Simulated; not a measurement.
# Ti5Si: optical response, part 2 of 2

Aim: for Ti5Si, tighten the relaxation for response calculations, get the dielectric function, estimate band transport and compute the clamped-ion elastic constants.

DFT PBEsol, scalar-relativistic, plane waves, PAW. The steps go on from the part before.

### Step 3. Dielectric function

input.yaml reads:

```yaml
crystal:
  lattice:
    - [2.491676483, 1.4385700882, 4.3984331334]
    - [-2.491676483, 1.4385700882, 4.3984331334]
    - [0.0, -2.8771401764, 4.3984331334]
  atoms:
    - { symbol: Ti, position: [0.1495423667, 0.1495423667, 0.1495423667] }
    - { symbol: Ti, position: [0.6023942923, 0.3976057077, 0.0] }
    - { symbol: Ti, position: [0.0, 0.6023942923, 0.3976057077] }
    - { symbol: Ti, position: [0.8504576333, 0.8504576333, 0.8504576333] }
    - { symbol: Ti, position: [0.3976057077, 0.0, 0.6023942923] }
    - { symbol: Si, position: [0.5, 0.5, 0.5] }
basis:
  ecutwfc: 420
kpoints:
  mp_grid: { grid: [12, 12, 12] }
hamiltonian:
  xc: pbesol
scf:
  occupations: { method: fermi_dirac, width: 0.15 }
  n_extra_bands: 24
output:
  eigenvalues: true
  optics: { e_range: [0, 14], sigma: 0.1, nscf_kmesh: { grid: [12, 12, 12] } }
checkpoint:
  read: start.run
  write: ck
  compress: false
  write_wavefunctions: false
  write_every: 100000
```

On the command line:

```
$ dft run input.yaml --threads 2 --pin off --max-ram 6144MiB --backend cpu --events-out ev --progress --plain --runs-dir out
```

What it wrote, shortened:

```text
Warning: checkpoint.read: basis.xc_grid differs: saved 2, current 1 (points along each axis for each point of the dense box; where the key is left out runs that use forces, runs that use the stress, dielectric runs by a finite field, finite-displacement phonons, runs of [...]
Warning: RAYON_NUM_THREADS=2 ignored (pool sized by the plan → 2); use --threads N
scf.n_extra_bands = 24 over 32 filled bands (N_el = 64.0): the run solves 56 bands
[...]
Pseudopotentials: kind: paw
Pseudopotential: Ti, paw, valence charge 12, recommended cutoff 420 eV (normal), Ti.paw
Pseudopotential: Si, paw, valence charge 4, recommended cutoff 420 eV (normal), Si.paw
Functional definition: PBEsol
[...]
Crystal: 6 atoms, lattice volume = 94.596 Å³
Basis set: ecut = 420 eV, 1875 PW (Γ)
Bands: 56, of which v1, the nominal top of the filled ones, is band 32 counted from 1 (31 counted from 0)
Symmetry: 6 space group operations
Space group: R32 (ITA 155), of the structure as read, at distance tolerance 4.6e-5 Å
k-points: 189 of 1728 (time reversal used)
[...]
SCF iter   1: F=—  HF=-12993.175634 eV  |F-HF|=—  |Δ(HF+E_count)|=         —  Δρ=7.85e-7  dr2=7.85e-10  ethr=1.21e-7  ⟨swp⟩=2.7  Hψ=60123  notcnv=0
[...]
SCF iter   8: F=-12993.175622 eV  HF=-12993.175622 eV  |F-HF|=0.00e0  |Δ(HF+E_count)|=  1.82e-12  Δρ=4.34e-10  dr2=2.73e-16  ethr=1.00e-12  ⟨swp⟩=1.0  Hψ=21995  notcnv=0
[...]
NSCF: frozen V_eff on 189 k-points
[...]
SCF converged after 8 iterations
Free energy (F): -12993.175622 eV
[...]
E sigma→0 (E₀):  -12992.952858 eV
Entropy (-TS):   -0.445527 eV (-74.255 meV/atom)
Fermi energy:    13.740257 eV
[...]
--- Band table (eV; the first three rows and the last of 189) ---
[...]
```

It took 5 min on 2 threads of Oxide Virtual Turin-like (Zen 5), shared host; peak memory 3.9 GiB.

This is the independent-particle response: no local fields and no excitons. The Drude term is undamped. The solved bands cover transitions up to 7.5 eV in what follows. From optics.tsv, light polarised along z:

```csv
E (eV),ε₁,ε₂
0.5,16.34,61.68
1.0,11.28,50.55
1.5,4.33,31.83
2.0,0.32,28.77
2.5,-0.45,25.13
3.0,-5.71,16.02
3.5,-6.73,13.59
4.0,-3.25,9.73
4.5,-2.05,10.59
5.0,-4.91,9.35
5.5,-4.13,7.77
6.0,-4.62,6.61
6.5,-4.62,5.85
7.0,-3.45,4.35
7.5,-3.08,4.02
```

### Step 4. States by energy, for transport

Edit input.yaml of step 3 so:

```diff
@@ -20,6 +20,5 @@
   occupations: { method: fermi_dirac, width: 0.15 }
-  n_extra_bands: 24
 output:
   eigenvalues: true
-  optics: { e_range: [0, 14], sigma: 0.1, nscf_kmesh: { grid: [12, 12, 12] } }
+  states_by_energy: {}
 checkpoint:
```

On the command line:

```
$ dft run input.yaml --threads 2 --pin off --max-ram 6144MiB --backend cpu --events-out ev --progress --plain --runs-dir out
```

What it wrote:

```text
Warning: checkpoint.read: basis.xc_grid differs: saved 2, current 1 (points along each axis for each point of the dense box; where the key is left out runs that use forces, runs that use the stress, dielectric runs by a finite field, finite-displacement phonons, runs of phonons.displacement_patterns under a GGA or a meta-GGA, phonons by method: dfpt, dielectric runs by the response, runs on support functions, runs on PAW files under a meta-GGA or a hybrid on one, runs at kind: all_electron or under a hybrid on a GGA, runs under a text's formulas of a gradient, and runs on PAW files that evaluate rPW86 or Becke's exchange or LYP's correlation can take a finer level, which can go by the root key accuracy; a number is taken as typed: the saved number, typed, holds this deck to the state's level, where the deck is accepted there); the SCF iterates at this deck's level from the saved density; a trajectory continued from that state goes on on another energy surface; basis.xc_grid: 2, typed and accepted, keeps it on the saved one
Warning: RAYON_NUM_THREADS=2 ignored (pool sized by the plan → 2); use --threads N
band count auto-derived: 40 (N_el = 64.0; filled up to band 32; 39 by the electrons, moments and atoms)
Engine: dft, x86_64-unknown-linux-gnu
Pseudopotentials: kind: paw
Pseudopotential: Ti, paw, valence charge 12, recommended cutoff 420 eV (normal), Ti.paw
Pseudopotential: Si, paw, valence charge 4, recommended cutoff 420 eV (normal), Si.paw
Functional definition: PBEsol
  exchange = pbesol_x
  correlation = pbesol_c
Crystal: 6 atoms, lattice volume = 94.596 Å³
Basis set: ecut = 420 eV, 1875 PW (Γ)
Bands: 40, of which v1, the nominal top of the filled ones, is band 32 counted from 1 (31 counted from 0)
Symmetry: 6 space group operations
Space group: R32 (ITA 155), of the structure as read, at distance tolerance 4.6e-5 Å
k-points: 189 of 1728 (time reversal used)
Non-local potential: Ti, projectors of the file, l = 0: 3, l = 1: 2, l = 2: 3, l = 3: 1
Non-local potential: Si, projectors of the file, l = 0: 2, l = 1: 2, l = 2: 2
PAW form: soft (Blöchl's): semilocal exchange-correlation on the pseudo side does not see the compensation charge
PAW frozen core: Ti, regenerated for the run's functional, and the local potential with it (the file was generated under x = pbe(κ = 0.804, μ = 0.2195149727645171), c = pbe(β = 0.06672455060314922))
PAW frozen core: Si, regenerated for the run's functional, and the local potential with it (the file was generated under x = pbe(κ = 0.804, μ = 0.2195149727645171), c = pbe(β = 0.06672455060314922))
PAW one-centre angular grid: Ti, 590 points (default); XC on 64 Gauss nodes
PAW one-centre angular grid: Si, 110 points (default); XC on 64 Gauss nodes
Initial density: read from a saved state, or passed on in memory by an earlier SCF of this step, an earlier step, the calling program or the single point that the run made first
Initial wavefunctions: pseudopotential atomic-orbital guess
Functional: x = pbesol(κ = 0.804, μ = 0.12345679012345678), c = pbesol(β = 0.046)
iter 1 solved again at ethr=5.65e-7 eV; its pass at ethr=3.10e-3 eV (dr2=3.62e-4 eV) is discarded
SCF iter   1: F=—  HF=-12993.175634 eV  |F-HF|=—  |Δ(HF+E_count)|=         —  Δρ=9.11e-7  dr2=7.66e-10  ethr=5.65e-7  ⟨swp⟩=3.1  Hψ=47362  notcnv=0
eigensolver tolerance schedule: the retry pair's looser diagonalisation over-reported the residual by 472210.40 of it (diagonalisation noise at an unbounded share of the residual, at the tolerance the schedule requests for it); recorded, not acted on — ethr = c·dr2/N_el stays at c = 1.0e-1
preconditioner: auto → Kerker (q_TF=auto, 2.556 Å⁻¹)  [metal: Δε(μ)=0.008 eV  Ē_g=3.499 eV  σ=0.150 eV  W_gap=0.01  n_scr=26 (ndim 8)  ℏωp=18.7 eV  f_vac=0.000  D(μ)=5.96/eV (n_scr^D=58)]
SCF iter   2: F=—  HF=-12993.175622 eV  |F-HF|=—  |Δ(HF+E_count)|=   1.23e-5  Δρ=3.65e-7  dr2=1.68e-10  ethr=1.20e-12  ⟨swp⟩=4.2  Hψ=21131  notcnv=0
iter 3 did not close the SCF: its close was put off for the readings that it lacked (scf_convergence_deferred on its scf_iter line)
SCF iter   3: F=-12993.175622 eV  HF=-12993.175622 eV  |F-HF|=2.18e-11  |Δ(HF+E_count)|=  7.28e-12  Δρ=1.79e-7  dr2=3.44e-11  ethr=1.00e-12  ⟨swp⟩=1.0  Hψ=7560  notcnv=0
iter 4 did not close the SCF: its close was put off for the readings that it lacked (scf_convergence_deferred on its scf_iter line)
SCF iter   4: F=-12993.175622 eV  HF=-12993.175622 eV  |F-HF|=3.64e-12  |Δ(HF+E_count)|=    0.00e0  Δρ=2.96e-8  dr2=9.05e-13  ethr=1.00e-12  ⟨swp⟩=1.0  Hψ=7560  notcnv=0
iter 5 did not close the SCF: its close was put off for the readings that it lacked (scf_convergence_deferred on its scf_iter line)
SCF iter   5: F=-12993.175622 eV  HF=-12993.175622 eV  |F-HF|=3.64e-12  |Δ(HF+E_count)|=  3.64e-12  Δρ=1.08e-8  dr2=1.30e-13  ethr=1.00e-12  ⟨swp⟩=1.0  Hψ=7560  notcnv=0
iter 6 did not close the SCF: its close was put off for the readings that it lacked (scf_convergence_deferred on its scf_iter line)
SCF iter   6: F=-12993.175622 eV  HF=-12993.175622 eV  |F-HF|=0.00e0  |Δ(HF+E_count)|=    0.00e0  Δρ=3.37e-9  dr2=9.19e-15  ethr=1.00e-12  ⟨swp⟩=1.0  Hψ=7560  notcnv=0
SCF iter   7: F=-12993.175622 eV  HF=-12993.175622 eV  |F-HF|=0.00e0  |Δ(HF+E_count)|=  3.64e-12  Δρ=1.21e-9  dr2=1.29e-15  ethr=1.00e-12  ⟨swp⟩=1.0  Hψ=15876  notcnv=0
SCF 1 converged in 7 iterations: F = -12993.175622 eV  dr2 = 1.29e-15
NSCF: frozen V_eff on 8 k-points
SCF converged after 7 iterations
Free energy (F): -12993.175622 eV
Harris-Foulkes:  -12993.175622 eV  (|F-HF|=0.00e0)
Internal energy: -12992.730099 eV  (E = F + TS)
E sigma→0 (E₀):  -12992.952861 eV
Entropy (-TS):   -0.445523 eV (-74.254 meV/atom)
Fermi energy:    13.740257 eV
--- Per-component energies (eV) ---
  E_band       = -717.419901
  E_kinetic    = 1412.020723
  E_local      = -4236.759366  (includes V_loc(G=0)·N_el)
  E_nonlocal   = 73.309227
  E_hartree    = 1775.705546
  E_xc         = -542.214949
  E_vxc        = -659.763876  (∫ρ·V_xc dr)
  E_paw        = -5613.066968  (= ΣΔE_a)
  E_vpaw       = -857.638272  (= ΣTr[D̂ρ^β])
  E_aug_tail   = 0.000570  (compensation charges beyond the density's cutoff)
  E_ewald      = -5862.453364
  E_core_change = 0.728482  (= ΣΔE_core)
  E_smearing   = -0.445523  (= −TS)
  E_closure    = -0.000000  (closes the sum)
  Σ components = -12993.175622   (vs F -12993.175622, Δ=0.00e0)
--- Band table (eV; the first three rows and the last of 189) ---
  k-point 0: bands = ["-42.6724", "-42.5842", "-42.4501", "-42.2897", "-42.2897", "-19.3425", "-19.2318", "-19.1567", "-19.1567", "-19.0919", "-19.0860", "-19.0860", "-18.8584", "-18.8584", "-18.6421", "-18.6421", "-18.5958", "-18.5782", "-18.3128", "-18.3128", "4.6829", "10.0393", "11.0032", "11.0032", "11.9073", "11.9834", "12.6038", "12.6038", "12.8406", "12.8406", "12.9323", "13.6627", "13.6627", "13.7015", "14.8225", "14.8225", "15.2950", "15.2970", "15.5837", "15.5837"]
  k-point 1: bands = ["-42.6705", "-42.5852", "-42.4484", "-42.2925", "-42.2897", "-19.3403", "-19.2301", "-19.1663", "-19.1526", "-19.1252", "-19.0682", "-19.0426", "-18.8612", "-18.8529", "-18.6575", "-18.6406", "-18.5978", "-18.5781", "-18.3237", "-18.3162", "4.7321", "9.9764", "10.9431", "11.0303", "11.8366", "12.1046", "12.4835", "12.5638", "12.7398", "12.8741", "13.0164", "13.6771", "13.7046", "13.7483", "14.7676", "14.8462", "15.2974", "15.3599", "15.4817", "15.5724"]
  k-point 2: bands = ["-42.6651", "-42.5881", "-42.4433", "-42.3004", "-42.2897", "-19.3345", "-19.2223", "-19.1808", "-19.1585", "-19.1366", "-19.0244", "-18.9929", "-18.8698", "-18.8389", "-18.6851", "-18.6480", "-18.5998", "-18.5860", "-18.3546", "-18.3250", "4.8726", "9.7789", "10.9601", "11.0401", "11.6240", "12.1485", "12.4516", "12.5070", "12.5795", "12.8997", "13.1310", "13.6334", "13.8350", "13.8850", "14.7025", "14.8823", "15.1928", "15.3282", "15.5532", "15.5935"]
  k-point 188: bands = ["-42.6460", "-42.5858", "-42.4758", "-42.2898", "-42.2898", "-19.3269", "-19.2181", "-19.2181", "-19.0757", "-18.9776", "-18.9776", "-18.9695", "-18.8830", "-18.8830", "-18.8444", "-18.6547", "-18.6547", "-18.6430", "-18.3202", "-18.3202", "5.6761", "8.6909", "10.3999", "10.3999", "11.6440", "11.8757", "12.2440", "12.2440", "13.0379", "13.1851", "13.1851", "13.5090", "13.9574", "13.9574", "14.7046", "15.1048", "15.1048", "15.4477", "15.4477", "15.5065"]
```

Run time: 9.1 min. Hardware: 2 threads of Oxide Virtual Turin-like (Zen 5), shared host; peak memory 1.5 GiB.

From states_by_energy.tsv, Boltzmann transport with a constant relaxation time and rigid bands; the chemical potential follows from the electron count.

```
T (K)  S xx, yy, zz (μV/K)  σ/τ xx, yy, zz (10²⁰/(Ω·m·s))  plasma energy (eV)
  300       7.3, 7.3, -5.0                  1.6, 1.6, 1.2    2.78, 2.78, 2.39
  600       8.9, 8.9, -9.1                  1.6, 1.6, 1.1    2.79, 2.79, 2.34
  900      7.8, 7.8, -10.9                  1.6, 1.6, 1.1    2.76, 2.76, 2.29
```

### Step 5. The clamped-ion tensor

Edit input.yaml of step 4 so:

```diff
@@ -21,9 +21,8 @@
 output:
+  forces: true
+  stress: true
   eigenvalues: true
-  states_by_energy: {}
-checkpoint:
-  read: start.run
-  write: ck
-  compress: false
-  write_wavefunctions: false
-  write_every: 100000
+elastic:
+  mode: clamped_ion
+  amplitude: 0.005
+  stencil: two_point
```

On the command line:

```
$ dft run input.yaml --threads 2 --pin off --max-ram 6144MiB --backend cpu --events-out ev --progress --plain --runs-dir out
```

What it wrote, shortened:

```text
Warning: RAYON_NUM_THREADS=2 ignored (pool sized by the plan → 2); use --threads N
band count auto-derived: 43 (N_el = 64.0; filled up to band 32; 39 by the electrons, moments and atoms)
[...]
Pseudopotentials: kind: paw
Pseudopotential: Ti, paw, valence charge 12, recommended cutoff 420 eV (normal), Ti.paw
Pseudopotential: Si, paw, valence charge 4, recommended cutoff 420 eV (normal), Si.paw
Functional definition: PBEsol
[...]
Crystal: 6 atoms, lattice volume = 94.596 Å³
Basis set: ecut = 420 eV, 1875 PW (Γ), exchange–correlation on 72×72×72 points (8 copies of the dense FFT grid, shifted against one another)
Bands: 43, of which v1, the nominal top of the filled ones, is band 32 counted from 1 (31 counted from 0)
Symmetry: 6 space group operations
Space group: R32 (ITA 155), of the structure as read, at distance tolerance 4.6e-5 Å
k-points: 189 of 1728 (time reversal used)
[...]
  mechanically stable: yes (min eigenvalue of sym C = 62.42 GPa)
  strain η (Voigt 11):  stress-route row diagonal C_11 = 208.57 GPa, energy-path curvature d²(F+E_count+ΔE)/dδ²/Ω₀ = 208.57 GPa
         δ    σ_11 (GPa)             F (eV)   n_scf  n_hpsi   n_pw
    -5.000e-3      -1.0544      -12993.1740820       9  370771   1857
     5.000e-3       1.0312      -12993.1741021       7  291513   1887
  strain η (Voigt 33):  stress-route row diagonal C_33 = 252.90 GPa, energy-path curvature d²(F+E_count+ΔE)/dδ²/Ω₀ = 252.90 GPa
         δ    σ_33 (GPa)             F (eV)   n_scf  n_hpsi   n_pw
    -5.000e-3      -1.2828      -12993.1737449       9  147542   1863
     5.000e-3       1.2462      -12993.1737822       7  122978   1878
  strain η (Voigt 23):  stress-route row diagonal C_44 = 77.78 GPa, energy-path curvature d²(F+E_count+ΔE)/dδ²/Ω₀ = 77.78 GPa
         δ    σ_23 (GPa)             F (eV)   n_scf  n_hpsi   n_pw
    -5.000e-3      -0.3880      -12993.1750578       9  382925   1871
     5.000e-3       0.3898      -12993.1750557       6  255133   1872
```

It took 5.4 min on 2 threads of Oxide Virtual Turin-like (Zen 5), shared host; peak memory 1.8 GiB.

Young's modulus by Cartesian direction:

| direction | E (GPa) |
| --- | --- |
| (1, 0, 0) | 166 |
| (0, 1, 0) | 166 |
| (0, 0, 1) | 195 |
| (1, 1, 0) | 166 |
| (1, 0, 1) | 191 |
| (0, 1, 1) | 176 |
| (1, 1, 1) | 199 |

### Step 6. Results

The summary covers parts 1 to 2.

| quantity | value |
| --- | --- |
| highest peak of ε₂ (z) above 0.3 eV | 54.4 at 0.8 eV |
| reflectivity at 2.2 eV (z) | 0.60 |
| plasma energy from the transport run at 300 K | 2.78, 2.39 eV |
| states at the chemical potential | 5.00 per eV per cell |
| C11, C12, C44 (clamped-ion) | 209, 72, 78 GPa |
| C33, C13, C66 (clamped-ion) | 253, 90, 68 GPa |
| B, G, E (Hill) (clamped-ion) | 130, 72, 182 GPa |
| Poisson ratio (clamped-ion) | 0.27 |

In words: The conductivity over τ varies by a factor of 1.4 between the axes. κe/(σT) is 2.43×10⁻⁸ W·Ω/K², against 2.44 for the Wiedemann–Franz law. Seebeck coefficients of a few μV/K are small differences, uncertain even in sign. With the atoms clamped, the diagonal constants are upper bounds for a structure at a true minimum. In a metal such response values depend on mesh and smearing, which were not converged here.
